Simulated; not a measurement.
**CH₄As+ (singlet): one geometry, many settings**

Aim: run CH₄As+ (singlet) at one geometry under a spread of methods and options, and see what each costs and gives.

Program: an electronic-structure code, Gaussian basis. Level of theory: the settings change from run to run. These are calculated values, not measurements.

19 further runs of the same task are left out: 1 for a known fault of the program, 7 that didn't finish, 11 set aside as unsound or not needed.

**1. The geometry**

The geometry is a PBE0/def2-TZVP stationary point (not a proven minimum) of the parent state, kept for this charge and spin. No spin-orbit coupling is included. The filled d shell of As may be among the frozen orbitals whatever the setting's name suggests; the logs give the count.

6 atoms, charge 1, spin multiplicity 1.

Atoms are counted from 1 here; the program's logs count them from 0.

Bond lengths: C1–As2 1.967 Å, C1–H3 1.091 Å, C1–H4 1.090 Å, C1–H5 1.091 Å, As2–H6 1.530 Å. Angles: As2–C1–H3 110.4°, As2–C1–H4 109.1°, As2–C1–H5 110.4°, H3–C1–H4 109.2°, H3–C1–H5 108.6°, H4–C1–H5 109.2°, C1–As2–H6 94.2°.

**2. CCSD(T)/def2-SVP**

File in.yaml:

```yaml
crystal:
  periodic: [false, false, false]
  atoms:
    - {symbol: C, position_ang: [0.000000, -0.031759, 1.630734]}
    - {symbol: As, position_ang: [0.000000, 0.026825, -0.335621]}
    - {symbol: H, position_ang: [-0.886340, -0.553826, 1.995085]}
    - {symbol: H, position_ang: [0.000000, 0.987067, 2.017353]}
    - {symbol: H, position_ang: [0.886340, -0.553826, 1.995085]}
    - {symbol: H, position_ang: [0.000000, -1.494918, -0.492322]}
basis:
  gaussian: {orbitals: def2-SVP}
total_charge: 1
magnetization: {spin_polarized: true, initial_magnetization: 0}
hamiltonian: {xc: {name: B3LYP}}
correlation: {method: ccsd_t, electrons: outside_noble_gas}
accuracy: high
```

On the command line:

```bash
$ dft run in.yaml --threads 1 --pin off --events-out ev --progress --plain --max-ram 2393MiB
```

Standard output, cut to the lines that bear on the results:

```text
Functional definition: B3LYP
  name "B3LYP"
  cite "Stephens, Devlin, Chabalowski & Frisch, J. Phys. Chem. 98, 11623 (1994) doi:10.1021/j100096a001"
  cite "Becke, Phys. Rev. A 38, 3098 (1988) doi:10.1103/PhysRevA.38.3098"
  cite "Lee, Yang & Parr, Phys. Rev. B 37, 785 (1988) doi:10.1103/PhysRevB.37.785"
  cite "Vosko, Wilk & Nusair, Can. J. Phys. 58, 1200 (1980) doi:10.1139/p80-159"
[...]
1402 factors; integrals over basis functions are off by at most 4.7e-9 eV
[...]
mean field -61926.99565426 eV, -2275.7751146688 hartree, gradient 1.3e-8 eV, S^2 0.000000; 4 other end points of the search recorded, 0 dependent functions left out
15 core orbitals not correlated: weight in the atoms' cores, before any rotation towards them, 1.000 or more for the frozen orbitals, at most 0.000 for the correlated occupied ones
reference -61871.86729266 eV, -2273.7491847472 hartree; 6, 6 occupied and 45, 45 virtual orbitals, 1402 factors
second order -6.65494416 eV of doubles, -0.26885038 eV of singles
cycle   1  -7.38047448 eV  change   -4.6e-1 eV  update   7.1e-2
[...]
cycle  22  -7.69120777 eV  change  -5.9e-11 eV  update  7.5e-10
perturbative correction -0.23150233 eV, -0.0085075539 hartree
Total energy: -61879.79000276 eV, -2274.0403389734 hartree
```

Wall time 28 s (1 thread of Arm Neoverse N1, shared host); peak memory 0.33 GiB.

From the report: ⟨S²⟩ of the determinant 0.000 (pure singlet: 0.00); correlation -7.9227 eV; T1 0.016; largest double amplitude 0.08. The orbitals are Kohn-Sham ones, so correlation energy and T1 don't compare with those on Hartree-Fock orbitals.

**3. HF/def2-mTZVP**

Changes to in.yaml since step 2:

```diff
@@ -10,7 +10,6 @@
 basis:
-  gaussian: {orbitals: def2-SVP}
+  gaussian: {orbitals: def2-mTZVP, point_charges: [{charge: 1.00, position_ang: [3.481, 0.116, -0.890]}]}
 total_charge: 1
-magnetization: {spin_polarized: true, initial_magnetization: 0}
-hamiltonian: {xc: {name: B3LYP}}
-correlation: {method: ccsd_t, electrons: outside_noble_gas}
-accuracy: high
+magnetization: {spin_polarized: false}
+hamiltonian: {xc: hf}
+output: {orbitals: {seedname: orbitals}}
```

Same command.

Standard output:

```text
Functional definition: HF
  name "HF"
  cite "Fock, Z. Phys. 61, 126 (1930) doi:10.1007/BF01340294"
  parent pbe
  exchange = exact_x
  correlation = 0
694 factors; integrals over basis functions are off by at most 1.1e-3 eV
mean field evaluation 1: about -61872.6960 eV, gradient 4.1e1 eV
mean field evaluation 2: about -61872.6969 eV, gradient 4.1e1 eV
mean field evaluation 4: about -61876.8766 eV, gradient 3.0e0 eV
mean field evaluation 8: about -61876.9306 eV, gradient 8.7e-2 eV
mean field -61876.93072426 eV, -2273.9352624267 hartree, gradient 1.5e-5 eV, S^2 0.000000; 0 other end points of the search recorded, 0 dependent functions left out
reference -61876.93072426 eV, -2273.9352624267 hartree; 21, 21 occupied and 46, 46 virtual orbitals, 694 factors
Total energy: -61876.93072426 eV, -2273.9352624267 hartree
```

Wall time 1.1 s (1 thread of Arm Neoverse N1, shared host).

**4. HF/cc-pVDZ**

Changes to in.yaml since step 3:

```diff
@@ -10,6 +10,6 @@
 basis:
-  gaussian: {orbitals: def2-mTZVP, point_charges: [{charge: 1.00, position_ang: [3.481, 0.116, -0.890]}]}
+  gaussian: {orbitals: cc-pVDZ}
 total_charge: 1
-magnetization: {spin_polarized: false}
+magnetization: {spin_polarized: true, initial_magnetization: 0}
 hamiltonian: {xc: hf}
-output: {orbitals: {seedname: orbitals}}
+output: {forces: true, orbitals: {seedname: orbitals}}
```

The command is unchanged.

Standard output, cut to the lines that bear on the results:

```text
Functional definition: HF
  name "HF"
  cite "Fock, Z. Phys. 61, 126 (1930) doi:10.1007/BF01340294"
  parent pbe
[...]
633 factors; integrals over basis functions are off by at most 1.2e-3 eV
[...]
mean field -61880.02283876 eV, -2274.0488955385 hartree, gradient 6.0e-6 eV, S^2 0.266312; 3 other end points of the search recorded, 0 dependent functions left out
[...]
reference -61880.02283876 eV, -2274.0488955385 hartree; 21, 21 occupied and 40, 40 virtual orbitals, 633 factors
Total energy: -61880.02283876 eV, -2274.0488955385 hartree
Atom 0 at     0.000000    -0.031759     1.630734 Å, force     0.000000     0.846128    -0.222670 eV/Å
Atom 1 at     0.000000     0.026825    -0.335621 Å, force    -0.000000    -0.847001     0.991457 eV/Å
Atom 2 at    -0.886340    -0.553826     1.995085 Å, force    -0.123394    -0.187909    -0.227123 eV/Å
Atom 3 at     0.000000     0.987067     2.017353 Å, force    -0.000000    -0.028150    -0.039187 eV/Å
Atom 4 at     0.886340    -0.553826     1.995085 Å, force     0.123394    -0.187909    -0.227123 eV/Å
Atom 5 at     0.000000    -1.494918    -0.492322 Å, force     0.000000     0.404840    -0.275353 eV/Å
Dipole moment:     0.000000    -0.137336     0.133849 e Å
```

Run time: 4.4 s. Hardware: 1 thread of Arm Neoverse N1, shared host.

From the report: ⟨S²⟩ of the determinant 0.266 (pure singlet: 0.00).

**5. MP2 on RHF/cc-pVDZ**

Changes to in.yaml since step 4:

```diff
@@ -12,4 +12,7 @@
 total_charge: 1
-magnetization: {spin_polarized: true, initial_magnetization: 0}
-hamiltonian: {xc: hf}
-output: {forces: true, orbitals: {seedname: orbitals}}
+magnetization: {spin_polarized: false}
+hamiltonian: {pseudopotentials: {relativity: none}}
+correlation: {method: mp2, electrons: outside_noble_gas}
+accuracy: high
+scf: {lower_state_search: full}
+output: {forces: true}
```

Same command.

Standard output, cut to the lines that bear on the results:

```text
Functional definition: HF
  name "HF"
  cite "Fock, Z. Phys. 61, 126 (1930) doi:10.1007/BF01340294"
  parent pbe
[...]
1371 factors; integrals over basis functions are off by at most 4.6e-9 eV
[...]
mean field -61879.98328619 eV, -2274.0474420083 hartree, gradient 2.0e-8 eV, S^2 0.000000; 0 other end points of the search recorded, 0 dependent functions left out; unrestricted orbitals would lower it
[...]
15 core orbitals not correlated: weight in the atoms' cores, before any rotation towards them, 1.000 or more for the frozen orbitals, at most 0.000 for the correlated occupied ones
reference -61879.98328619 eV, -2274.0474420083 hartree; 6, 6 occupied and 40, 40 virtual orbitals, 1371 factors
second order -6.32225487 eV of doubles, -0.00000000 eV of singles
[...]
Total energy: -61886.30554106 eV, -2274.2797805894 hartree
Atom 0 at     0.000000    -0.031759     1.630734 Å, force    -0.000000     0.794648    -1.071115 eV/Å
Atom 1 at     0.000000     0.026825    -0.335621 Å, force    -0.000000    -0.317706     0.975450 eV/Å
Atom 2 at    -0.886340    -0.553826     1.995085 Å, force    -0.455035    -0.487030     0.028902 eV/Å
Atom 3 at     0.000000     0.987067     2.017353 Å, force    -0.000000     0.382693     0.081901 eV/Å
Atom 4 at     0.886340    -0.553826     1.995085 Å, force     0.455035    -0.487030     0.028902 eV/Å
Atom 5 at     0.000000    -1.494918    -0.492322 Å, force    -0.000000     0.114425    -0.044040 eV/Å
Dipole moment:    -0.000000    -0.151655     0.139313 e Å
```

Run time: 7.5 s. Hardware: 1 thread of Arm Neoverse N1, shared host.

**6. NEVPT2(8,7)/6-31G**

Changes to in.yaml since step 5:

```diff
@@ -10,9 +10,4 @@
 basis:
-  gaussian: {orbitals: cc-pVDZ}
+  gaussian: {orbitals: 6-31G}
 total_charge: 1
-magnetization: {spin_polarized: false}
-hamiltonian: {pseudopotentials: {relativity: none}}
-correlation: {method: mp2, electrons: outside_noble_gas}
-accuracy: high
-scf: {lower_state_search: full}
-output: {forces: true}
+correlation: {method: sc_nevpt2, electrons: outside_noble_gas, active_space: {window: {electrons: 8, orbitals: 7}}}
```

Same command.

Standard output, cut to the lines that bear on the results:

```text
Functional definition: HF
  name "HF"
  cite "Fock, Z. Phys. 61, 126 (1930) doi:10.1007/BF01340294"
  parent pbe
[...]
505 factors; integrals over basis functions are off by at most 4.2e-4 eV
[...]
mean field -61870.64108050 eV, -2273.7041222818 hartree, gradient 2.8e-6 eV, S^2 0.000000; 0 other end points of the search recorded, 0 dependent functions left out; unrestricted orbitals would lower it
reference -61870.64108050 eV, -2273.7041222818 hartree; 21, 21 occupied and 25, 25 virtual orbitals, 505 factors
state -61872.19354434 eV, -2273.7611742755 hartree
state -61872.19354434 eV, -2273.7611742755 hartree; corrected -61874.65943260 eV, -2273.8517939977 hartree
state -61872.17218709 eV, -2273.7603894110 hartree
state -61872.17218709 eV, -2273.7603894110 hartree; corrected -61874.64181929 eV, -2273.8511467205 hartree
state -61872.19354434 eV, -2273.7611742755 hartree; corrected -61874.65943260 eV, -2273.8517939977 hartree
[...]
Total energy: -61874.65943260 eV, -2273.8517939977 hartree
```

Run time: 16 s. Hardware: 1 thread of Arm Neoverse N1, shared host.

From the report: 1,225 determinants; active occupations 2.00, 1.98, 1.97, 1.96, 0.04, 0.03, 0.02.

**7. All runs side by side**

| level | correlated | functions | energy (eV) | time |
| --- | --- | --- | --- | --- |
| CCSD(T)/def2-SVP (on B3LYP orbitals) | outside noble gas | 66 | -61879.7900 | 28 s |
| HF/def2-mTZVP (beside a point charge) |  | 67 | -61876.9307 | 1.1 s |
| HF/cc-pVDZ |  | 61 | -61880.0228 | 4.4 s |
| MP2 on RHF/cc-pVDZ | outside noble gas | 61 | -61886.3055 | 7.5 s |
| NEVPT2(8,7)/6-31G | outside noble gas | 46 | -61874.6594 | 16 s |

**8. Results**

| quantity | value |
| --- | --- |
| runs | 5 |
| quickest | HF/def2-mTZVP (beside a point charge), 1.1 s |
| slowest | CCSD(T)/def2-SVP (on B3LYP orbitals), 28 s |

Total energies in different bases, with other cores or another treatment of relativity can't be set against each other. CCSD(T)/def2-SVP (on B3LYP orbitals) took 25 times as long as HF/def2-mTZVP (beside a point charge); the jobs differ in more than the method.
